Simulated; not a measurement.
# Ge2Sb2Te5: Ga on a Ge site, part 2 of 3

Aim: put Ga on a Ge site into a supercell of Ge2Sb2Te5 (Cm host), relax it, and see where its spin, its levels and any extra charge sit.

DFT PBE, scalar-relativistic, plane waves, PAW. Earlier steps stand in the parts before.

**3. Relaxing the defect cell**

Atoms within 3.2 Å of the site are nudged at random by about 0.03 Å, and the nearest get small starting moments, so that symmetry and spin can break.

File input.yaml:

```yaml
crystal:
  lattice:
    - [6.847295, 0.0, 6.847609]
    - [-6.830977, 6.132012, 6.847609]
    - [-6.830977, -6.132012, 6.847609]
  atoms:
    - { symbol: Ga, position: [0.4978558366, 0.7523878971, 0.7593285113], spin: 0.5 }
    - { symbol: Ge, position: [0.497343, 0.256851, 0.256851] }
    - { symbol: Ge, position: [0.997343, 0.756851, 0.256851] }
    - { symbol: Ge, position: [0.997343, 0.256851, 0.756851] }
    - { symbol: Ge, position: [0.284287, 0.951771, 0.951771] }
    - { symbol: Ge, position: [0.284287, 0.451771, 0.451771] }
    - { symbol: Ge, position: [0.784287, 0.951771, 0.451771] }
    - { symbol: Ge, position: [0.784287, 0.451771, 0.951771] }
    - { symbol: Sb, position: [0.11187, 0.152741, 0.152741] }
    - { symbol: Sb, position: [0.11187, 0.652741, 0.652741] }
    - { symbol: Sb, position: [0.61187, 0.152741, 0.652741] }
    - { symbol: Sb, position: [0.61187, 0.652741, 0.152741] }
    - { symbol: Sb, position: [0.401708, 0.343082, 0.843082] }
    - { symbol: Sb, position: [0.401708, 0.843082, 0.343082] }
    - { symbol: Sb, position: [0.901708, 0.343082, 0.343082] }
    - { symbol: Sb, position: [0.901708, 0.843082, 0.843082] }
    - { symbol: Te, position: [0.399959, 0.098579, 0.098579] }
    - { symbol: Te, position: [0.399959, 0.598579, 0.598579] }
    - { symbol: Te, position: [0.899959, 0.098579, 0.598579] }
    - { symbol: Te, position: [0.899959, 0.598579, 0.098579] }
    - { symbol: Te, position: [0.2051858604, 0.8060977191, 0.8023730772], spin: 0.5 }
    - { symbol: Te, position: [0.206519, 0.301642, 0.301642] }
    - { symbol: Te, position: [0.706519, 0.801642, 0.301642] }
    - { symbol: Te, position: [0.706519, 0.301642, 0.801642] }
    - { symbol: Te, position: [0.008324, 0.999056, 0.999056] }
    - { symbol: Te, position: [0.008324, 0.499056, 0.499056] }
    - { symbol: Te, position: [0.5102764868, 1.005045032, 0.4927132052], spin: 0.5 }
    - { symbol: Te, position: [0.5071097187, 0.4970853377, 0.9975130069], spin: 0.5 }
    - { symbol: Te, position: [0.295288, 0.700412, 0.200412] }
    - { symbol: Te, position: [0.295288, 0.200412, 0.700412] }
    - { symbol: Te, position: [0.8002193788, 0.6991125316, 0.7016545445], spin: 0.5 }
    - { symbol: Te, position: [0.795288, 0.200412, 0.200412] }
    - { symbol: Te, position: [0.094702, 0.895866, 0.395866] }
    - { symbol: Te, position: [0.094702, 0.395866, 0.895866] }
    - { symbol: Te, position: [0.5930734025, 0.8926798653, 0.8967010524], spin: 0.5 }
    - { symbol: Te, position: [0.594702, 0.395866, 0.395866] }
magnetization:
  spin_polarized: true
basis:
  ecutwfc: 420
  fft_grid_basis: typed
kpoints:
  mp_grid: { grid: [1, 1, 1] }
hamiltonian:
  xc: pbe
  pseudopotentials: { kind: paw }
scf:
  occupations: { method: gaussian, width: 0.05 }
output:
  forces: true
  stress: false
  eigenvalues: false
  bader: false
  write_density: false
  volumetric_format: npy
  populations: true
relax:
  adjacent_minimum: "off"
  max_steps: 30
  f_tol: 0.05
```

Run with:

```sh
> dft run input.yaml --threads 8 --pin off --max-ram 16384MiB --backend cpu --events-out ev --progress --plain --runs-dir out
```

Log:

```text
settings of this run that can trade accuracy for cost: output.eigenvalues: false. Do not mix this run's numbers with those of runs without the same settings; the input reference describes each key
Warning: RAYON_NUM_THREADS=8 ignored (pool sized by the plan → 8); use --threads N
Engine: dft, aarch64-unknown-linux-gnu
Pseudopotentials: kind: paw
Pseudopotential: Ga, paw, valence charge 13, recommended cutoff 420 eV (normal), Ga.paw
Pseudopotential: Ge, paw, valence charge 14, recommended cutoff 420 eV (normal), Ge.paw
Pseudopotential: Sb, paw, valence charge 15, recommended cutoff 420 eV (normal), Sb.paw
Pseudopotential: Te, paw, valence charge 16, recommended cutoff 420 eV (normal), Te.paw
Functional definition: PBE
  parameter kappa = 0.804
  parameter beta = 0.06672455060314922
  exchange = pbe_x(kappa = kappa, mu = beta*pi^2/3)
  correlation = pbe_c(beta = beta)
Crystal: 36 atoms, lattice volume = 1148.691 Å³
Basis set: ecut = 420 eV, 22449 PW (Γ), exchange–correlation on 144×160×160 points (8 copies of the dense FFT grid, shifted against one another)
Bands: 333, of which v1, the nominal top of the filled ones, is band 276 counted from 1 (275 counted from 0)
Symmetry: 1 space group operations
Space group: P1 (ITA 1), of the structure as read, at distance tolerance 1.0e-4 Å
Magnetic group: BNS 1.1 (UNI 1), of the structure as read, at distance tolerance 1.0e-4 Å
k-points: 1
Non-local potential: Ga, projectors of the file, l = 0: 2, l = 1: 2, l = 2: 3, l = 3: 1
Non-local potential: Ge, projectors of the file, l = 0: 2, l = 1: 2, l = 2: 3, l = 3: 1
Non-local potential: Sb, projectors of the file, l = 0: 2, l = 1: 2, l = 2: 2, l = 3: 2
Non-local potential: Te, projectors of the file, l = 0: 2, l = 1: 2, l = 2: 2, l = 3: 2
PAW form: soft (Blöchl's): semilocal exchange-correlation on the pseudo side does not see the compensation charge
PAW one-centre angular grid: Ga, 590 points (default); XC on 64 Gauss nodes
PAW one-centre angular grid: Ge, 590 points (default); XC on 64 Gauss nodes
PAW one-centre angular grid: Sb, 590 points (default); XC on 64 Gauss nodes
PAW one-centre angular grid: Te, 590 points (default); XC on 64 Gauss nodes
Initial density: superposition of atomic densities (chi_scale 0.1, normalization cell)
Starting moments: Σ|m| = 3 μB on 6 of 36 sites
Initial wavefunctions: pseudopotential atomic-orbital guess
Functional: x = pbe(κ = 0.804, μ = 0.2195149727645171), c = pbe(β = 0.06672455060314922)
iter 1 solved again at ethr=1.15e-3 eV; its pass at ethr=3.10e-3 eV (dr2=6.32e0 eV) is discarded
SCF iter   1: F=—  HF=-225324.100813 eV  |F-HF|=—  |Δ(HF+E_count)|=         —  Δρ=1.42e-2 (↑1.36e-2 ↓1.42e-2)  dr2=6.30e0  dr2_m=1.33e0  M=0.657 μB ∫|m|=0.797 μB  β_m=0.30  ethr=1.15e-3  ⟨swp⟩=5.0  Hψ=3336  notcnv=0
preconditioner: auto → Resta (q_TF=auto, 2.414 Å⁻¹)  ε∞=4.2  [insulator: Δε(μ)=0.067 eV  Ē_g=8.748 eV  σ=0.050 eV  W_gap=0.66  n_scr=268 (ndim 8)  ℏωp=15.5 eV  f_vac=0.041  D(μ)=14.39/eV (n_scr^D=70)  ε∞_Penn≈4.2]
spin=Collinear: Resta preconditioning applied to the charge; magnetization (m = ρ↑ − ρ↓) channel mixes plain (no charge-response kernel on spin).
SCF iter   2: F=—  HF=-225323.341875 eV  |F-HF|=—  |Δ(HF+E_count)|=   7.59e-1  Δρ=9.99e-3 (↑9.54e-3 ↓9.99e-3)  dr2=2.35e0  dr2_m=6.60e-1  M=0.589 μB ∫|m|=0.723 μB  β_m=0.30  ethr=1.14e-3  ⟨swp⟩=2.0  Hψ=778  notcnv=0  defer=87
SCF iter   3: F=—  HF=-225323.046546 eV  |F-HF|=—  |Δ(HF+E_count)|=   2.95e-1  Δρ=6.10e-3 (↑6.03e-3 ↓6.10e-3)  dr2=3.16e-1  dr2_m=3.28e-1  M=0.524 μB ∫|m|=0.650 μB  β_m=0.30  ethr=4.26e-4  ⟨swp⟩=3.0  Hψ=750  notcnv=0  defer=102
SCF iter   4: F=—  HF=-225323.077779 eV  |F-HF|=—  |Δ(HF+E_count)|=   3.12e-2  Δρ=4.15e-3 (↑4.01e-3 ↓4.15e-3)  dr2=1.08e-1  dr2_m=1.64e-1  M=0.587 μB ∫|m|=0.695 μB  β_m=0.30  ethr=5.73e-5  ⟨swp⟩=2.5  Hψ=978  notcnv=0  defer=102
SCF iter   5: F=—  HF=-225323.088556 eV  |F-HF|=—  |Δ(HF+E_count)|=   1.08e-2  Δρ=2.86e-3 (↑2.81e-3 ↓2.86e-3)  dr2=1.80e-2  dr2_m=8.18e-2  M=0.611 μB ∫|m|=0.711 μB  β_m=0.30  ethr=1.95e-5  ⟨swp⟩=1.5  Hψ=723  notcnv=0  defer=102
SCF iter   6: F=—  HF=-225323.100719 eV  |F-HF|=—  |Δ(HF+E_count)|=   1.22e-2  Δρ=2.00e-3 (↑2.00e-3 ↓1.98e-3)  dr2=5.76e-3  dr2_m=4.11e-2  M=0.646 μB ∫|m|=0.743 μB  β_m=0.30  ethr=3.26e-6  ⟨swp⟩=2.0  Hψ=716  notcnv=0  defer=102
SCF iter   7: F=—  HF=-225323.104816 eV  |F-HF|=—  |Δ(HF+E_count)|=   4.10e-3  Δρ=1.41e-3 (↑1.41e-3 ↓1.41e-3)  dr2=9.11e-4  dr2_m=2.08e-2  M=0.687 μB ∫|m|=0.781 μB  β_m=0.30  ethr=1.05e-6  ⟨swp⟩=2.0  Hψ=711  notcnv=0  defer=102
Mixer restart at iter 7: flushing history
spin-set hold released at iteration 7 (site moments contracting): the magnetisation degrees of freedom join the quasi-Newton model from the next iteration; the mixer history was flushed
SCF iter   8: F=—  HF=-225323.107459 eV  |F-HF|=—  |Δ(HF+E_count)|=   2.64e-3  Δρ=1.01e-3 (↑1.01e-3 ↓1.01e-3)  dr2=5.64e-4  dr2_m=1.07e-2  M=0.723 μB ∫|m|=0.818 μB  β_m=0.65  ethr=1.65e-7  ⟨swp⟩=2.0  Hψ=757  notcnv=0  defer=102
SCF iter   9: F=—  HF=-225323.112691 eV  |F-HF|=—  |Δ(HF+E_count)|=   5.23e-3  Δρ=1.85e-4 (↑1.85e-4 ↓1.30e-4)  dr2=3.98e-4  dr2_m=2.45e-4  M=0.853 μB ∫|m|=0.965 μB  β_m=0.82  ethr=1.02e-7  ⟨swp⟩=3.5  Hψ=1231  notcnv=0  defer=102
SCF iter  10: F=—  HF=-225323.113440 eV  |F-HF|=—  |Δ(HF+E_count)|=   7.49e-4  Δρ=9.91e-5 (↑9.17e-5 ↓9.91e-5)  dr2=2.86e-4  dr2_m=8.64e-5  M=0.884 μB ∫|m|=1.007 μB  β_m=0.91  ethr=7.22e-8  ⟨swp⟩=2.5  Hψ=955  notcnv=0  defer=102
SCF iter  11: F=—  HF=-225323.113870 eV  |F-HF|=—  |Δ(HF+E_count)|=   4.30e-4  Δρ=4.82e-5 (↑4.82e-5 ↓2.92e-5)  dr2=2.27e-4  dr2_m=1.03e-5  M=0.919 μB ∫|m|=1.058 μB  β_m=0.85  ethr=5.19e-8  ⟨swp⟩=3.0  Hψ=972  notcnv=0  defer=102
SCF iter  12: F=—  HF=-225323.113886 eV  |F-HF|=—  |Δ(HF+E_count)|=   1.56e-5  Δρ=1.44e-5 (↑1.44e-5 ↓9.25e-6)  dr2=3.57e-5  dr2_m=4.05e-7  M=0.925 μB ∫|m|=1.070 μB  β_m=0.71  ethr=1.13e-8  ⟨swp⟩=2.5  Hψ=1817  notcnv=0
SCF iter  13: F=-225323.113881 eV  HF=-225323.113882 eV  |F-HF|=6.32e-7  |Δ(HF+E_count)|=   3.77e-6  Δρ=6.06e-6 (↑4.56e-6 ↓6.06e-6)  dr2=1.43e-6  dr2_m=1.93e-7  M=0.926 μB ∫|m|=1.073 μB  ethr=6.48e-9  ⟨swp⟩=3.0  Hψ=1416  notcnv=0
SCF 1 converged in 13 iterations: F = -225323.113881 eV  dr2 = 1.43e-6
relax step   1: F+E_penalty+E_count = -225323.11388136 eV  Δ(F+E_penalty+E_count) = +0.000e0 eV  max|allowed force component| = 7.302e-1 eV/Å  Δτ_max = 0.0000 Å  (13 SCF iters, dr2 threshold 6.25e-5 eV, accepted)
[... from here on, the SCF cycles and remarks between the steps are left out, and one step in 2 is shown ...]
relax step   2: F+E_penalty+E_count = -225323.58998284 eV  Δ(F+E_penalty+E_count) = -4.761e-1 eV  max|allowed force component| = 4.588e-1 eV/Å  Δτ_max = 0.1939 Å  (9 SCF iters, dr2 threshold 3.33e-5 eV, accepted)
relax step   4: F+E_penalty+E_count = -225324.06586670 eV  Δ(F+E_penalty+E_count) = -2.130e-1 eV  max|allowed force component| = 3.964e-1 eV/Å  Δτ_max = 0.1855 Å  (9 SCF iters, dr2 threshold 3.58e-5 eV, accepted)
relax step   6: F+E_penalty+E_count = -225324.43484285 eV  Δ(F+E_penalty+E_count) = -1.832e-1 eV  max|allowed force component| = 6.879e-1 eV/Å  Δτ_max = 0.1956 Å  (12 SCF iters, dr2 threshold 4.10e-5 eV, accepted)
relax step   8: F+E_penalty+E_count = -225324.88796631 eV  Δ(F+E_penalty+E_count) = -2.589e-1 eV  max|allowed force component| = 3.372e-1 eV/Å  Δτ_max = 0.1949 Å  (8 SCF iters, dr2 threshold 8.96e-5 eV, accepted)
relax step  10: F+E_penalty+E_count = -225325.31108010 eV  Δ(F+E_penalty+E_count) = -1.979e-1 eV  max|allowed force component| = 2.119e-1 eV/Å  Δτ_max = 0.1967 Å  (6 SCF iters, dr2 threshold 5.68e-5 eV, accepted)
relax step  12: F+E_penalty+E_count = -225325.61794067 eV  Δ(F+E_penalty+E_count) = -1.247e-1 eV  max|allowed force component| = 2.381e-1 eV/Å  Δτ_max = 0.1958 Å  (7 SCF iters, dr2 threshold 2.06e-5 eV, accepted)
relax step  14: F+E_penalty+E_count = -225325.70663080 eV  Δ(F+E_penalty+E_count) = -5.007e-2 eV  max|allowed force component| = 2.270e-1 eV/Å  Δτ_max = 0.1175 Å  (6 SCF iters, dr2 threshold 8.57e-5 eV, accepted)
relax step  16: F+E_penalty+E_count = -225325.74475719 eV  Δ(F+E_penalty+E_count) = -2.496e-2 eV  max|allowed force component| = 5.886e-2 eV/Å  Δτ_max = 0.0375 Å  (6 SCF iters, dr2 threshold 1.67e-5 eV, accepted)
relax step  18: F+E_penalty+E_count = -225325.75982364 eV  Δ(F+E_penalty+E_count) = -7.860e-3 eV  max|allowed force component| = 4.174e-2 eV/Å  Δτ_max = 0.0661 Å  (8 SCF iters, accepted)
relax step  20: F+E_penalty+E_count = -225325.77590773 eV  Δ(F+E_penalty+E_count) = -9.228e-3 eV  max|allowed force component| = 6.240e-2 eV/Å  Δτ_max = 0.0750 Å  (7 SCF iters, dr2 threshold 3.10e-6 eV, accepted)
relax step  22: F+E_penalty+E_count = -225325.79981783 eV  Δ(F+E_penalty+E_count) = -1.216e-2 eV  max|allowed force component| = 8.728e-2 eV/Å  Δτ_max = 0.0693 Å  (7 SCF iters, dr2 threshold 5.27e-6 eV, accepted)
relax step  24: F+E_penalty+E_count = -225325.81535995 eV  Δ(F+E_penalty+E_count) = -3.122e-3 eV  max|allowed force component| = 6.155e-2 eV/Å  Δτ_max = 0.0791 Å  (11 SCF iters, accepted)
relax step  25: F+E_penalty+E_count = -225325.81952248 eV  Δ(F+E_penalty+E_count) = -4.163e-3 eV  max|allowed force component| = 3.579e-2 eV/Å  Δτ_max = 0.0435 Å  (10 SCF iters, accepted)
SCF converged after 10 iterations
Magnetization: 0.8052 μB (275.9026 up, 275.0974 down)
Absolute magnetization: 0.9368 μB (∫|ρ↑−ρ↓|, with the PAW one-centre terms)
Spin contamination: 0.0020 ħ² per cell (⟨S²⟩ above its minimum at these occupations)
Per-site moments (μB) at R_I (Å): [(0.01049362797001351, 1.070442134808167), (0.007618890236301701, 1.1440086117940242), (0.003144650636751139, 1.126440920143558), (0.022931332824948573, 1.1359894292313693), (0.006522618692852408, 1.1382431325100373), (0.01697715096229422, 1.137303609179491), (0.014847431945415771, 1.1433412880589278), (-0.00010211404924585467, 1.1440026402876238), (0.009766293209508335, 1.172428937895869), (-0.00012038259776529371, 1.1979433987855108), (0.0041838288121484254, 1.225587735145047), (0.00447223209157848, 1.2467568651689434), (0.08069873460746406, 1.2261127493626158), (0.01894916419902378, 1.2184636382068974), (-0.0012251636346091149, 1.1801815908464157), (-0.0006031501161922292, 1.1847619137134235), (0.03515393264327777, 1.2139737037532226), (0.015121362565226554, 1.0723330446058819), (0.028807700767036183, 1.1817124999118302), (0.0025760357883572427, 1.19279840386695), (0.0045906347499280265, 1.070442134808167), (0.014638930431090066, 1.1440086117940242), (0.022108262033792618, 1.1925463061064174), (0.014283528056504183, 1.1517507718574813), (0.013396297062011283, 1.1382431325100373), (0.00026805138870079193, 1.137303609179491), (0.003099132986184086, 1.1433412880589278), (0.008470852697330873, 1.1082527543792233), (0.006358727033980529, 1.1836793392316853), (0.015737875357912542, 1.1522227464662798), (0.0014149433272813052, 1.1754883606085398), (0.004538422827167771, 1.162252707683323), (0.001983712820413535, 1.126440920143558), (0.01649593650399697, 1.1359894292313693), (0.004428322807783055, 1.0829415958899629), (0.016975519040155988, 1.1484297953387732)]
Free energy (F): -225325.819522 eV
Harris-Foulkes:  -225325.819522 eV  (|F-HF|=8.15e-10)
Internal energy: -225325.807352 eV  (E = F + TS)
E sigma→0 (E₀):  -225325.813437 eV
Entropy (-TS):   -0.012170 eV (-0.338 meV/atom)
Fermi energy:    8.422506 eV
--- Per-component energies (eV) ---
  E_band       = -8044.906137
  E_kinetic    = 6135.514128
  E_local      = -61227.942164  (includes V_loc(G=0)·N_el)
  E_nonlocal   = 8.040042
  E_hartree    = 32232.082606
  E_xc         = -4185.884447
  E_vxc        = -3352.660257  (∫ρ·V_xc dr)
  E_paw        = -145930.987211  (= ΣΔE_a)
  E_vpaw       = -14072.020411  (= ΣTr[D̂ρ^β])
  E_aug_tail   = -0.001732  (compensation charges beyond the density's cutoff)
  E_ewald      = -52356.628574
  E_smearing   = -0.012170  (= −TS)
  E_closure    = 0.000000  (closes the sum)
  Σ components = -225325.819522   (vs F -225325.819522, Δ=0.00e0)
--- Forces (eV/Å), atoms counted from 1 ---
  atom   1  Ga     0.00997347     0.01960206    -0.00727018
  atom   2  Ge     0.00204769    -0.00948781    -0.00486609
  atom   3  Ge    -0.00835015    -0.00644304     0.00694561
  atom   4  Ge    -0.00777571    -0.01510730    -0.02896229
  atom   5  Ge     0.00644545     0.00384744    -0.00554017
  atom   6  Ge     0.00475863    -0.01380263     0.01021400
  atom   7  Ge     0.01408564    -0.00181733    -0.02265636
  atom   8  Ge     0.01433397     0.00721250    -0.03099402
  atom   9  Sb     0.00064898    -0.00746755    -0.00580762
  atom  10  Sb     0.00243762    -0.00189307    -0.00077368
  atom  11  Sb     0.01551912    -0.00227873    -0.03579299
  atom  12  Sb     0.01081058    -0.01443027    -0.00153377
  atom  13  Sb    -0.00381375     0.00065928     0.01971432
  atom  14  Sb     0.00430859    -0.00716902     0.00609980
  atom  15  Sb    -0.00064811     0.00198835    -0.01354801
  atom  16  Sb    -0.00283821    -0.00788897    -0.00331321
  atom  17  Te    -0.00139102     0.00173606     0.00906154
  atom  18  Te    -0.01683153     0.01216044     0.00616198
  atom  19  Te    -0.01949177    -0.00072485     0.02051785
  atom  20  Te    -0.00296297    -0.01214550     0.00492860
  atom  21  Te    -0.00649275     0.02047293     0.01561032
  atom  22  Te    -0.00786429     0.00470016    -0.00836076
  atom  23  Te     0.00070414     0.00193696     0.00640079
  atom  24  Te     0.00371392    -0.00253476     0.02029135
  atom  25  Te    -0.00470643     0.00286566     0.00372537
  atom  26  Te    -0.01091123     0.02448283     0.00019227
  atom  27  Te    -0.01774136     0.00366714     0.03295312
  atom  28  Te     0.01061920    -0.00043257     0.01258384
  atom  29  Te    -0.00655202     0.00597497    -0.00441804
  atom  30  Te     0.01249314    -0.00586024    -0.01832623
  atom  31  Te     0.00474030    -0.00689928    -0.00143695
  atom  32  Te    -0.00813880    -0.00960153     0.00343761
  atom  33  Te     0.00268504    -0.00661131    -0.00473773
  atom  34  Te    -0.00621026     0.00685643     0.01144991
  atom  35  Te    -0.00206452    -0.00629660    -0.00071226
  atom  36  Te     0.01446014     0.02072631     0.00876179
  max |Σ_I F_I| component: 2.82e-6 eV/Å
--- Relaxed structure (25 steps of the walk, 25 accepted, 0 SCFs on fresh bases) ---
  F+E_penalty+E_count = -225325.81952248 eV   max|allowed force component| = 3.579e-2 eV/Å
  atoms:
    - { symbol: Ga, position: [0.39252477974113964, 0.6946277698768949, 0.847361385937451] }
    - { symbol: Ge, position: [0.48773995605263076, 0.25390595708339214, 0.2821884338975724] }
    - { symbol: Ge, position: [1.0039103481140639, 0.7644551894386431, 0.2466015234819871] }
    - { symbol: Ge, position: [0.9714496295345688, 0.25731844526627934, 0.7185106718689092] }
    - { symbol: Ge, position: [0.30164347514412815, 0.9888666636193004, 0.9556082414974181] }
    - { symbol: Ge, position: [0.31676431132079336, 0.4691565060613173, 0.4560113737838436] }
    - { symbol: Ge, position: [0.7923196715111724, 0.9848531944357634, 0.4245275315267639] }
    - { symbol: Ge, position: [0.7835872744749577, 0.48204314905094725, 0.9491487543808808] }
    - { symbol: Sb, position: [0.11940003533999441, 0.18360290202879323, 0.1344068533061635] }
    - { symbol: Sb, position: [0.10265515738023079, 0.6613755933821174, 0.6556179044401201] }
    - { symbol: Sb, position: [0.5962296319077507, 0.13737826795493163, 0.6600171024360093] }
    - { symbol: Sb, position: [0.6179482192928418, 0.6557863013330361, 0.16972410741480923] }
    - { symbol: Sb, position: [0.39238946155958604, 0.344078443685371, 0.7599201115270247] }
    - { symbol: Sb, position: [0.3994947462349485, 0.8643548202074448, 0.3241330232017514] }
    - { symbol: Sb, position: [0.8901921073248478, 0.33186134069784046, 0.3068078311589535] }
    - { symbol: Sb, position: [0.8513141472316076, 0.8255699854398129, 0.8081052106273204] }
    - { symbol: Te, position: [0.42651084861802546, 0.13238683184293648, 0.10765433958332378] }
    - { symbol: Te, position: [0.42895612849106585, 0.6488400056412851, 0.6458095660810812] }
    - { symbol: Te, position: [0.9044869227307393, 0.09501184031020371, 0.5933676457506425] }
    - { symbol: Te, position: [0.9169392427568889, 0.6032308020383279, 0.0948388812402926] }
    - { symbol: Te, position: [0.16452118080112577, 0.8111734928740679, 0.8534427890010834] }
    - { symbol: Te, position: [0.2260585484850244, 0.316744772811412, 0.336050398154802] }
    - { symbol: Te, position: [0.7255866673297592, 0.8072352533354972, 0.3113919030481055] }
    - { symbol: Te, position: [0.7114548149492219, 0.3039780357613202, 0.7954822634870418] }
    - { symbol: Te, position: [0.0352692039813407, 1.0095951490680384, 1.0305252644215401] }
    - { symbol: Te, position: [0.049326488982451344, 0.5042848281585364, 0.5175545904035177] }
    - { symbol: Te, position: [0.5221027672691807, 1.0100975955690805, 0.4905134268826107] }
    - { symbol: Te, position: [0.5187575146034168, 0.49362332034315265, 1.0360464569020753] }
    - { symbol: Te, position: [0.31157784652107995, 0.6889519339283303, 0.20978256259490588] }
    - { symbol: Te, position: [0.27541486627513934, 0.1420370664300981, 0.6907620505473475] }
    - { symbol: Te, position: [0.7736843079573419, 0.6633872401426845, 0.6848526640424905] }
    - { symbol: Te, position: [0.7866708809840868, 0.18290651250305645, 0.1714539360551795] }
    - { symbol: Te, position: [0.09748827253911707, 0.8835863991815609, 0.39311990231968974] }
    - { symbol: Te, position: [0.10793047023183233, 0.36369862743761705, 0.8607187009076372] }
    - { symbol: Te, position: [0.5669936880510115, 0.8565318249640967, 0.8746566994337719] }
    - { symbol: Te, position: [0.6339270700768882, 0.38298932089680926, 0.40068629615588053] }
--- Löwdin populations: 36 sites ---
  site symbol       q [e]    m [muB]
     0     Ga     13.2096     0.0215
     1     Ge     14.1112     0.0118
     2     Ge     14.1066     0.0048
     3     Ge     14.0846     0.0435
     4     Ge     14.1189     0.0111
     5     Ge     14.1198     0.0328
     6     Ge     14.1017     0.0251
     7     Ge     14.0850    -0.0004
     8     Sb     14.7684     0.0217
     9     Sb     14.7919    -0.0014
    10     Sb     14.7629     0.0078
    11     Sb     14.7213     0.0041
    12     Sb     14.8244     0.1621
    13     Sb     14.7689     0.0383
    14     Sb     14.7505    -0.0030
    15     Sb     14.7576     0.0002
    16     Te     15.9769     0.0568
    17     Te     15.9898     0.0322
    18     Te     15.9941     0.0459
    19     Te     16.0088     0.0038
    20     Te     16.0272     0.0108
    21     Te     16.0795     0.0273
    22     Te     16.1025     0.0349
    23     Te     16.1304     0.0247
    24     Te     15.9013     0.0249
    25     Te     15.8985     0.0005
    26     Te     15.9556     0.0058
    27     Te     15.8621     0.0151
    28     Te     15.9582     0.0103
    29     Te     15.9315     0.0251
    30     Te     15.9151     0.0027
    31     Te     15.9259     0.0064
    32     Te     15.9676     0.0020
    33     Te     15.9696     0.0338
    34     Te     15.9293     0.0099
    35     Te     15.9675     0.0313
  spilling = 0.002586 (of n_electrons = 551.000000)
settings of this run that can trade accuracy for cost: output.eigenvalues: false. Do not mix this run's numbers with those of runs without the same settings; the input reference describes each key
```

It took 3 min on 8 threads of Arm Neoverse V2, shared host; peak memory 2.4 GiB.

```csv
step,energy from step 1 (eV),largest force component (eV/Å)
1,0.000,0.730
2,-0.476,0.459
3,-0.739,0.301
4,-0.952,0.396
5,-1.138,0.283
6,-1.321,0.688
7,-1.515,0.454
8,-1.774,0.337
9,-1.999,0.321
10,-2.197,0.212
11,-2.379,0.217
12,-2.504,0.238
13,-2.543,0.293
14,-2.593,0.227
15,-2.606,0.171
16,-2.631,0.059
17,-2.638,0.039
18,-2.646,0.042
19,-2.653,0.056
20,-2.662,0.062
21,-2.674,0.073
22,-2.686,0.087
23,-2.698,0.057
24,-2.701,0.062
25,-2.706,0.036
```

(Continued in part 3 of 3.)
